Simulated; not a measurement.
**LiNbO2: a line through a two-coordinate scan**

How does the energy of LiNbO2 (P6_3/mmc, No. 194; 8 atoms in the cell) vary with equal normal strain along x, y and z, at amplitude of mode 8 (197 cm⁻¹) = −0.639 Å?

Computed with an electronic-structure code (DFT PBE, scalar-relativistic, plane waves, PAW, unless a step's input says otherwise).

10 further runs of the same task are left out: 10 set aside as unsound or not needed. Runs told in other sessions of the task aren't counted.

**1. The system as given**

Symmetry: P6_3/mmc, No. 194, hexagonal system. Conventional cell: a = 2.920 Å, b = 2.920 Å, c = 10.530 Å, α = 90.00°, β = 90.00°, γ = 120.00°. Li (site symmetry -3m) is surrounded by 6 O at 2.13 Å. Nb (site symmetry -6m2) is surrounded by 6 O at 2.15 Å. O (site symmetry 3m) has 3 Li at 2.13 Å and 3 Nb at 2.15 Å in its first shell of neighbours.

As a file:

```cif
data_structure
_symmetry_space_group_name_H-M 'P 1'
_symmetry_Int_Tables_number 1
_cell_length_a 2.9202
_cell_length_b 2.9202
_cell_length_c 10.5301
_cell_angle_alpha 90.000
_cell_angle_beta 90.000
_cell_angle_gamma 120.000
_cell_volume 77.77
loop_
_atom_site_label
_atom_site_type_symbol
_atom_site_fract_x
_atom_site_fract_y
_atom_site_fract_z
_atom_site_occupancy
Li1 Li 0.00000 0.00000 0.00000 1
Li2 Li 0.00000 0.00000 0.50000 1
Nb1 Nb 0.33333 0.66667 0.75000 1
Nb2 Nb 0.66667 0.33333 0.25000 1
O1 O 0.33333 0.66667 0.12378 1
O2 O 0.66667 0.33333 0.62378 1
O3 O 0.33333 0.66667 0.37622 1
O4 O 0.66667 0.33333 0.87622 1
```

It is the result of an earlier relaxation at this level (volume 9.72 Å³/atom; gap on the mesh: 1.63 eV).

**2. Plan of the line**

The energy is mapped over a normal mode and a strain (zone-centre modes of the cell shown) (x along [1 0 0], y along [1 2 0], z along [0 0 1] of the conventional cell).

The axes are (1) amplitude of mode 8 (197 cm⁻¹), largest displacement in the unstrained cell: 11 values from −0.639 Å; (2) equal normal strain along x, y and z: 7 values from −2.50 %.

Nothing else is relaxed (the pattern is fixed in fractional coordinates). Energies count from the relaxed high-symmetry cell. Points are written as (first, second).

The modes come from a phonon run on the reference cell, made beforehand.

Displacement patterns for an amplitude of 1 (Å):

```tsv
atom	x1	y1	z1
Li1	0.000	1.000	0.000
Li2	0.000	-1.000	0.000
Nb3	0.000	0.000	0.000
Nb4	0.000	0.000	0.000
O5	0.000	0.056	0.000
O6	0.000	-0.056	0.000
O7	0.000	-0.056	0.000
O8	0.000	0.056	0.000
```

**3. Grid point (−0.639 Å, −2.50 %)**

The input, input.yaml:

```yaml
crystal:
  lattice:
    - [2.8472043178, 0.0, 0.0]
    - [-1.4236021589, 2.465751269, 0.0]
    - [0.0, 0.0, 10.2668294895]
  atoms:
    - { symbol: Li, position: [-0.1263357355, -0.2526714709, 0.0] }
    - { symbol: Li, position: [0.1263357355, 0.2526714709, 0.5] }
    - { symbol: Nb, position: [0.3333333333, 0.6666666667, 0.75] }
    - { symbol: Nb, position: [0.6666666667, 0.3333333333, 0.25] }
    - { symbol: O, position: [0.326258064, 0.652516128, 0.1237808033] }
    - { symbol: O, position: [0.673741936, 0.347483872, 0.6237808033] }
    - { symbol: O, position: [0.3404086027, 0.6808172053, 0.3762191967] }
    - { symbol: O, position: [0.6595913973, 0.3191827947, 0.8762191967] }
basis:
  ecutwfc: 520.0
kpoints:
  mp_grid: { grid: [12, 12, 4] }
hamiltonian:
  xc: pbe
  pseudopotentials: { kind: paw, paw: { folder: soft_1 } }
scf:
  occupations: { method: gaussian, width: 0.05 }
output:
  forces: true
  stress: true
  eigenvalues: true
  write_density: true
  write_potential: true
  elf: true
  volumetric_format: npy
```

On the command line:

```bash
$ dft run input.yaml --threads 2 --pin off --max-ram 4096MiB --backend cpu --events-out ev --progress --plain --runs-dir out
```

Output:

```text
Warning: RAYON_NUM_THREADS=2 ignored (pool sized by the plan → 2); use --threads N
Engine: dft, aarch64-unknown-linux-gnu
Pseudopotentials: kind: paw
Pseudopotential: Li, paw, valence charge 3, recommended cutoff 420 eV (normal), <dir>
Pseudopotential: Nb, paw, valence charge 13, recommended cutoff 420 eV (normal), <dir>
Pseudopotential: O, paw, valence charge 6, recommended cutoff 420 eV (normal), <dir>
Functional definition: PBE
  parameter kappa = 0.804
  parameter beta = 0.06672455060314922
  exchange = pbe_x(kappa = kappa, mu = beta*pi^2/3)
  correlation = pbe_c(beta = beta)
Crystal: 8 atoms, lattice volume = 72.078 Å³
Basis set: ecut = 520 eV, 1911 PW (Γ), exchange–correlation on 48×48×160 points (8 copies of the dense FFT grid, shifted against one another)
Bands: 36, of which v1, the nominal top of the filled ones, is band 28 counted from 1 (27 counted from 0)
Symmetry: 4 space group operations
Space group: Cmc21 (ITA 36), of the structure as read, at distance tolerance 4.2e-5 Å
k-points: 129 of 576 (time reversal used)
Non-local potential: Li, projectors of the file, l = 0: 3, l = 1: 2, l = 2: 1
Non-local potential: Nb, projectors of the file, l = 0: 3, l = 1: 2, l = 2: 2, l = 3: 1
Non-local potential: O, projectors of the file, l = 0: 2, l = 1: 2, l = 2: 1
PAW form: soft (Blöchl's): semilocal exchange-correlation on the pseudo side does not see the compensation charge
PAW one-centre angular grid: Li, 110 points (default); XC on 96 Gauss nodes
PAW one-centre angular grid: Nb, 590 points (default); XC on 64 Gauss nodes
PAW one-centre angular grid: O, 110 points (default); XC on 64 Gauss nodes
Initial density: superposition of atomic densities (chi_scale 0.1, normalization cell, long waves kept (reshape's long-wave potential 0.12 eV rms))
Initial wavefunctions: pseudopotential atomic-orbital guess
Functional: x = pbe(κ = 0.804, μ = 0.2195149727645171), c = pbe(β = 0.06672455060314922)
SCF iter   1: F=—  HF=-11792.105501 eV  |F-HF|=—  |Δ(HF+E_count)|=         —  Δρ=5.75e-2  dr2=1.79e0  ethr=3.10e-3  ⟨swp⟩=6.5  Hψ=20744  notcnv=0
preconditioner: auto → none  [insulator: Δε(μ)=1.556 eV  Ē_g=11.944 eV  σ=0.050 eV  W_gap=1.00  n_scr=14 (ndim 8)  ℏωp=26.2 eV  f_vac=0.000  D(μ)=0.00/eV (n_scr^D=0)  ε∞_Penn≈5.8]
SCF iter   2: F=—  HF=-11791.843642 eV  |F-HF|=—  |Δ(HF+E_count)|=   2.62e-1  Δρ=2.72e-2  dr2=2.18e-1  ethr=3.10e-3  ⟨swp⟩=2.9  Hψ=9015  notcnv=0  defer=405
SCF iter   3: F=—  HF=-11791.941873 eV  |F-HF|=—  |Δ(HF+E_count)|=   9.82e-2  Δρ=8.48e-3  dr2=3.42e-2  ethr=3.89e-4  ⟨swp⟩=2.0  Hψ=6672  notcnv=0  defer=405
SCF iter   4: F=—  HF=-11791.951182 eV  |F-HF|=—  |Δ(HF+E_count)|=   9.31e-3  Δρ=1.60e-3  dr2=1.35e-3  ethr=6.10e-5  ⟨swp⟩=2.0  Hψ=7160  notcnv=0  defer=405
SCF iter   5: F=—  HF=-11791.951311 eV  |F-HF|=—  |Δ(HF+E_count)|=   1.29e-4  Δρ=2.56e-4  dr2=2.62e-5  ethr=2.42e-6  ⟨swp⟩=2.0  Hψ=6045  notcnv=0  defer=405
SCF iter   6: F=—  HF=-11791.951347 eV  |F-HF|=—  |Δ(HF+E_count)|=   3.56e-5  Δρ=5.80e-5  dr2=1.01e-6  ethr=4.68e-8  ⟨swp⟩=2.5  Hψ=7653  notcnv=0  defer=405
SCF iter   7: F=-11791.951347 eV  HF=-11791.951347 eV  |F-HF|=4.23e-8  |Δ(HF+E_count)|=   2.42e-7  Δρ=1.28e-5  dr2=8.53e-8  ethr=1.79e-10  ⟨swp⟩=14.2  Hψ=33887  notcnv=0
SCF 1 converged in 7 iterations: F = -11791.951347 eV  dr2 = 8.53e-8
SCF converged after 7 iterations
Free energy (F): -11791.951347 eV
Harris-Foulkes:  -11791.951347 eV  (|F-HF|=4.23e-8)
Internal energy: -11791.951347 eV  (E = F + TS)
E sigma→0 (E₀):  -11791.951347 eV
Fermi energy:    15.325150 eV
--- Per-component energies (eV) ---
  E_band       = -282.110139
  E_kinetic    = 1478.702301
  E_local      = -3112.170645  (includes V_loc(G=0)·N_el)
  E_nonlocal   = 358.464561
  E_hartree    = 1119.851003
  E_xc         = -644.717643
  E_vxc        = -802.039976  (∫ρ·V_xc dr)
  E_paw        = -6864.481282  (= ΣΔE_a)
  E_vpaw       = -444.770902  (= ΣTr[D̂ρ^β])
  E_aug_tail   = 0.001140  (compensation charges beyond the density's cutoff)
  E_ewald      = -4127.600781
  E_smearing   = -0.000000  (= −TS)
  E_closure    = -0.000000  (closes the sum)
  Σ components = -11791.951347   (vs F -11791.951347, Δ=0.00e0)
--- Forces (eV/Å), atoms counted from 1 ---
  atom   1  Li     0.00000000     1.48620771     1.03857003
  atom   2  Li     0.00000000    -1.48620771     1.03857003
  atom   3  Nb     0.00000000     0.09123066     0.10672961
  atom   4  Nb     0.00000000    -0.09123066     0.10672961
  atom   5  O      0.00000000     0.29817723    -0.74522228
  atom   6  O      0.00000000    -0.29817723    -0.74522228
  atom   7  O      0.00000000     0.85812177    -0.39990845
  atom   8  O      0.00000000    -0.85812177    -0.39990845
  max |Σ_I F_I| component: 3.38e-4 eV/Å
--- Stress (GPa, compression-positive) ---
       21.102285       0.000000       0.000000
        0.000000      26.194921       0.000000
        0.000000       0.000000      28.069107
  P = ⅓ Tr σ = 25.1221 GPa (251.221 kbar)
--- Band table (eV; the first three rows and the last of 129) ---
  k-point 0: bands = ["-41.2513", "-41.2512", "-31.1601", "-31.1593", "-17.7617", "-17.7598", "-16.6032", "-16.6032", "-16.6029", "-16.6029", "-6.3243", "-6.2056", "-4.9174", "-4.7515", "6.1295", "6.9294", "9.0010", "9.0041", "9.0546", "9.0680", "9.1287", "9.7674", "9.8259", "9.8886", "9.9356", "10.5138", "14.0518", "14.4276", "16.2227", "16.2623", "16.3582", "16.3841", "17.5320", "17.7544", "17.7760", "17.8359"]
  k-point 1: bands = ["-41.2513", "-41.2512", "-31.1600", "-31.1594", "-17.7614", "-17.7600", "-16.6032", "-16.6032", "-16.6029", "-16.6029", "-6.3085", "-6.2247", "-4.8914", "-4.7743", "6.2186", "6.7685", "9.0124", "9.0127", "9.0574", "9.0724", "9.3296", "9.7863", "9.8480", "9.8718", "9.9156", "10.3211", "14.1277", "14.3892", "16.2426", "16.2808", "16.3384", "16.3670", "17.5695", "17.7610", "17.7660", "17.8237"]
  k-point 2: bands = ["-41.2513", "-41.2513", "-31.1597", "-31.1597", "-17.7607", "-17.7607", "-16.6032", "-16.6032", "-16.6029", "-16.6029", "-6.2682", "-6.2682", "-4.8313", "-4.8313", "6.4618", "6.4618", "9.0338", "9.0338", "9.0425", "9.0425", "9.7925", "9.7925", "9.8300", "9.8300", "9.9310", "9.9310", "14.2767", "14.2767", "16.2906", "16.2906", "16.3246", "16.3246", "17.6686", "17.6686", "17.7945", "17.7945"]
  k-point 128: bands = ["-41.0020", "-41.0020", "-31.1241", "-31.1241", "-18.0146", "-18.0146", "-17.3068", "-17.3068", "-17.2533", "-17.2533", "-5.3814", "-5.3814", "-4.9309", "-4.9309", "6.8910", "6.8910", "7.0853", "7.0853", "8.0393", "8.0393", "8.6762", "8.6762", "9.4469", "9.4469", "9.8675", "9.8675", "13.2876", "13.2876", "17.0342", "17.0342", "18.5300", "18.5300", "18.9321", "18.9321", "19.1577", "19.1577"]
```

Run time: 23 s. Hardware: 2 threads of Arm Neoverse V2, shared host; peak memory 0.57 GiB.

The maps below are laid out on this run's own conventional cell (a, b, c = 2.847, 4.932, 10.267 Å).

Density in a lattice plane of the grid's cell (edges 4.93 and 10.27 Å, at 0.000 of the third edge), which holds Li and Nb and O.

Values in e/Å³, 12 rows by 6 columns:
```
0.06 0.09 0.09 0.50 4.29 0.44
0.14 0.25 1.28 0.74 3.68 0.48
0.33 1.60 4.66 1.43 0.28 0.31
0.14 0.26 1.28 0.61 3.68 0.59
0.06 0.11 0.09 0.38 4.21 0.50
0.22 6.99 0.11 0.07 0.11 0.05
0.06 0.44 4.29 0.50 0.09 0.09
0.14 0.48 3.68 0.74 1.28 0.25
0.33 0.31 0.28 1.43 4.66 1.60
0.14 0.59 3.68 0.61 1.28 0.26
0.06 0.50 4.21 0.38 0.09 0.11
0.22 0.05 0.11 0.07 0.11 6.99
```
Columns run along the first of these edges and rows up along the second, over one cell in 6 and 12 even steps from the bottom left corner. Atoms in the plane (fractional): Li at (0.87, 0.00), Li at (0.13, 0.50), Nb at (0.33, 0.75), Nb at (0.67, 0.25), O at (0.33, 0.12), O at (0.67, 0.62), O at (0.34, 0.38), O at (0.66, 0.88).

ELF in the same plane.

Ten even steps from ' ' (0.01) to '@' (0.96):
```
            ==%%%%++....
          ::####**%%**  
      ..--..**##++##**..
++::::##%%##::==**++::--
%%++****..**++  ....::++
++::::##%%##::==**++::--
      ..--..++%%++##**..
          ..##%%**####..
  ....      --##%%%%++  
..@@%%  ....    ::..    
  ....++%%%%==          
    **%%**####::        
  ..**##++##**..--..    
++--::++**==::##%%##::::
%%++::....  ++**..****++
++--::++**==::##%%##::::
  ..**##++%%++..--..    
  ..####**%%##..        
    ++%%%%##--      ....
..    ..::    ....  %%@@
```
Columns run along the first of these edges and rows up along the second, over one cell in 12 and 20 even steps from the bottom left corner. Atoms in the plane (fractional): Li at (0.87, 0.00), Li at (0.13, 0.50), Nb at (0.33, 0.75), Nb at (0.67, 0.25), O at (0.33, 0.12), O at (0.67, 0.62), O at (0.34, 0.38), O at (0.66, 0.88).

Both are smooth fields of the valence electrons: close to the nuclei they are not physical.

Outside the cores ELF peaks at 0.86 beside O, off the lines to its neighbours, 0.7 Å from O; 0.82 in the shell around O, 0.6 Å from O; 0.78 between the atoms, 1.6 Å from Nb.

Energy on the map's scale: 1.07 eV.

**4. Point (−0.639 Å, −1.67 %)**

input.yaml: that of step 3 with these lines changed.

```diff
@@ -2,5 +2,5 @@
   lattice:
-    - [2.8472043178, 0.0, 0.0]
-    - [-1.4236021589, 2.465751269, 0.0]
-    - [0.0, 0.0, 10.2668294895]
+    - [2.8714420571, 0.0, 0.0]
+    - [-1.4357210286, 2.4867417669, 0.0]
+    - [0.0, 0.0, 10.3542291662]
   atoms:
@@ -27,5 +27 @@
   eigenvalues: true
-  write_density: true
-  write_potential: true
-  elf: true
-  volumetric_format: npy
```

On the command line:

```bash
$ dft run input.yaml --threads 2 --pin off --max-ram 4096MiB --backend cpu --events-out ev --progress --plain --runs-dir out
```

Output (excerpt; [...] marks lines left out):

```text
[...]
SCF converged after 8 iterations
Free energy (F): -11792.198039 eV
[...]
E sigma→0 (E₀):  -11792.198039 eV
Fermi energy:    14.837731 eV
[...]
--- Forces (eV/Å), atoms counted from 1 ---
  atom   1  Li    -0.00000000     1.36185797     0.97355907
  atom   2  Li     0.00000000    -1.36185797     0.97355907
  atom   3  Nb    -0.00000000     0.09245238     0.10386028
  atom   4  Nb     0.00000000    -0.09245238     0.10386028
  atom   5  O     -0.00000000     0.28592121    -0.39479645
  atom   6  O      0.00000000    -0.28592121    -0.39479645
  atom   7  O     -0.00000000     0.78494641    -0.68263428
  atom   8  O      0.00000000    -0.78494641    -0.68263428
[...]
--- Stress (GPa, compression-positive) ---
       13.645485      -0.000000       0.000000
       -0.000000      18.521602      -0.000000
        0.000000      -0.000000      20.683879
  P = ⅓ Tr σ = 17.6170 GPa (176.170 kbar)
--- Band table (eV; the first three rows and the last of 129) ---
[...]
```

Run time: 16 s. Hardware: 2 threads of Arm Neoverse V2, shared host; peak memory 0.58 GiB.

On the map this point reads 0.83 eV.

**5. The run at (−0.639 Å, −0.83 %)**

input.yaml: that of step 4 with these lines changed.

```diff
@@ -2,5 +2,5 @@
   lattice:
-    - [2.8714420571, 0.0, 0.0]
-    - [-1.4357210286, 2.4867417669, 0.0]
-    - [0.0, 0.0, 10.3542291662]
+    - [2.8959718174, 0.0, 0.0]
+    - [-1.4479859087, 2.5079851625, 0.0]
+    - [0.0, 0.0, 10.442681851]
   atoms:
```

On the command line:

```bash
$ dft run input.yaml --threads 2 --pin off --max-ram 4096MiB --backend cpu --events-out ev --progress --plain --runs-dir out
```

Output (excerpt; [...] marks lines left out):

```text
Warning: RAYON_NUM_THREADS=2 ignored (pool sized by the plan → 2); use --threads N
[...]
Pseudopotentials: kind: paw
Pseudopotential: Li, paw, valence charge 3, recommended cutoff 420 eV (normal), <dir>
Pseudopotential: Nb, paw, valence charge 13, recommended cutoff 420 eV (normal), <dir>
Pseudopotential: O, paw, valence charge 6, recommended cutoff 420 eV (normal), <dir>
Functional definition: PBE
[...]
Crystal: 8 atoms, lattice volume = 75.846 Å³
Basis set: ecut = 520 eV, 2043 PW (Γ), exchange–correlation on 48×48×160 points (8 copies of the dense FFT grid, shifted against one another)
Bands: 36, of which v1, the nominal top of the filled ones, is band 28 counted from 1 (27 counted from 0)
Symmetry: 4 space group operations
Space group: Cmc21 (ITA 36), of the structure as read, at distance tolerance 4.2e-5 Å
k-points: 129 of 576 (time reversal used)
[...]
SCF converged after 8 iterations
Free energy (F): -11792.366763 eV
[...]
E sigma→0 (E₀):  -11792.366763 eV
Fermi energy:    14.358649 eV
[...]
--- Forces (eV/Å), atoms counted from 1 ---
  atom   1  Li     0.00000000     1.24366386     0.91109928
  atom   2  Li     0.00000000    -1.24366386     0.91109928
  atom   3  Nb     0.00000000     0.09338038     0.10114539
  atom   4  Nb     0.00000000    -0.09338038     0.10114539
  atom   5  O      0.00000000     0.27395123    -0.06948069
  atom   6  O      0.00000000    -0.27395123    -0.06948069
  atom   7  O      0.00000000     0.71513313    -0.94277758
  atom   8  O      0.00000000    -0.71513313    -0.94277758
[...]
--- Stress (GPa, compression-positive) ---
        6.906008       0.000000       0.000000
        0.000000      11.573945       0.000000
        0.000000       0.000000      13.980333
  P = ⅓ Tr σ = 10.8201 GPa (108.201 kbar)
--- Band table (eV; the first three rows and the last of 129) ---
[...]
```

It took 18 s on 2 threads of Arm Neoverse V2, shared host; peak memory 0.59 GiB.

That is 0.66 eV from the zero.

**6. The run at (−0.639 Å, 0.00 %)**

input.yaml: that of step 5 with these lines changed.

```diff
@@ -2,5 +2,5 @@
   lattice:
-    - [2.8959718174, 0.0, 0.0]
-    - [-1.4479859087, 2.5079851625, 0.0]
-    - [0.0, 0.0, 10.442681851]
+    - [2.9202095567, 0.0, 0.0]
+    - [-1.4601047784, 2.5289756605, 0.0]
+    - [0.0, 0.0, 10.5300815277]
   atoms:
@@ -27 +27,5 @@
   eigenvalues: true
+  write_density: true
+  write_potential: true
+  elf: true
+  volumetric_format: npy
```

On the command line:

```bash
$ dft run input.yaml --threads 2 --pin off --max-ram 4096MiB --backend cpu --events-out ev --progress --plain --runs-dir out
```

Output (excerpt; [...] marks lines left out):

```text
[...]
SCF converged after 8 iterations
Free energy (F): -11792.459726 eV
[...]
E sigma→0 (E₀):  -11792.459726 eV
Fermi energy:    13.898831 eV
[...]
--- Forces (eV/Å), atoms counted from 1 ---
  atom   1  Li    -0.00000000     1.13397989     0.85258359
  atom   2  Li     0.00000000    -1.13397989     0.85258359
  atom   3  Nb    -0.00000000     0.09402774     0.09860531
  atom   4  Nb     0.00000000    -0.09402774     0.09860531
  atom   5  O     -0.00000000     0.26255850     0.22493395
  atom   6  O      0.00000000    -0.26255850     0.22493395
  atom   7  O     -0.00000000     0.65011759    -1.17613951
  atom   8  O      0.00000000    -0.65011759    -1.17613951
[...]
--- Stress (GPa, compression-positive) ---
        0.971218      -0.000000       0.000000
       -0.000000       5.443469       0.000000
       -0.000000       0.000000       8.048435
  P = ⅓ Tr σ = 4.8210 GPa (48.210 kbar)
--- Band table (eV; the first three rows and the last of 129) ---
[...]
```

Wall time 24 s (2 threads of Arm Neoverse V2, shared host); peak memory 0.59 GiB.

Axes a, b and c in the maps are those of this run's conventional cell (a, b, c = 2.920, 5.058, 10.530 Å).

Density in a lattice plane of the grid's cell (edges 5.06 and 10.53 Å, at 0.000 of the third edge), which holds Li and Nb and O.

Ten even steps from ' ' (0.03 e/Å³) to '@' (6.87 e/Å³):
```
                ..  ..  
              ==@@==    
            ..==%%--    
      --**--..  ..      
    ::******..          
      --**--    ..      
              --%%==    
              --@@++    
                ..      
  @@@@                  
    ..  ..              
      ==@@==            
      --%%==..          
        ..  ..--**--    
            ..******::  
        ..    --**--    
      ==%%--            
      ++@@--            
        ..              
                    @@@@
```
Columns run along the first of these edges and rows up along the second, over one cell in 12 and 20 even steps from the bottom left corner. Atoms in the plane (fractional): Li at (0.87, 0.00), Li at (0.13, 0.50), Nb at (0.33, 0.75), Nb at (0.67, 0.25), O at (0.33, 0.12), O at (0.67, 0.62), O at (0.34, 0.38), O at (0.66, 0.88).

ELF in the same plane.

Values, 12 rows by 6 columns:
```
0.02 0.05 0.07 0.69 0.79 0.44
0.15 0.06 0.64 0.39 0.74 0.47
0.79 0.59 0.14 0.52 0.11 0.23
0.15 0.06 0.63 0.31 0.74 0.54
0.02 0.04 0.07 0.61 0.78 0.67
0.13 0.88 0.13 0.03 0.21 0.04
0.02 0.44 0.79 0.69 0.07 0.05
0.15 0.46 0.74 0.39 0.63 0.06
0.79 0.23 0.11 0.52 0.14 0.59
0.15 0.55 0.74 0.31 0.64 0.06
0.02 0.67 0.78 0.61 0.07 0.04
0.13 0.04 0.20 0.04 0.13 0.87
```
Columns run along the first of these edges and rows up along the second, over one cell in 6 and 12 even steps from the bottom left corner. Atoms in the plane (fractional): Li at (0.87, 0.00), Li at (0.13, 0.50), Nb at (0.33, 0.75), Nb at (0.67, 0.25), O at (0.33, 0.12), O at (0.67, 0.62), O at (0.34, 0.38), O at (0.66, 0.88).

Both are smooth fields of the valence electrons: close to the nuclei they are not physical.

Outside the cores ELF peaks at 0.86 on the O–Li line, 0.6 Å from O; 0.86 beside O, off the lines to its neighbours, 0.6 Å from O; 0.85 in the shell around O, 0.6 Å from O.

That is 0.56 eV from the zero.

[end of part 1 of 2]
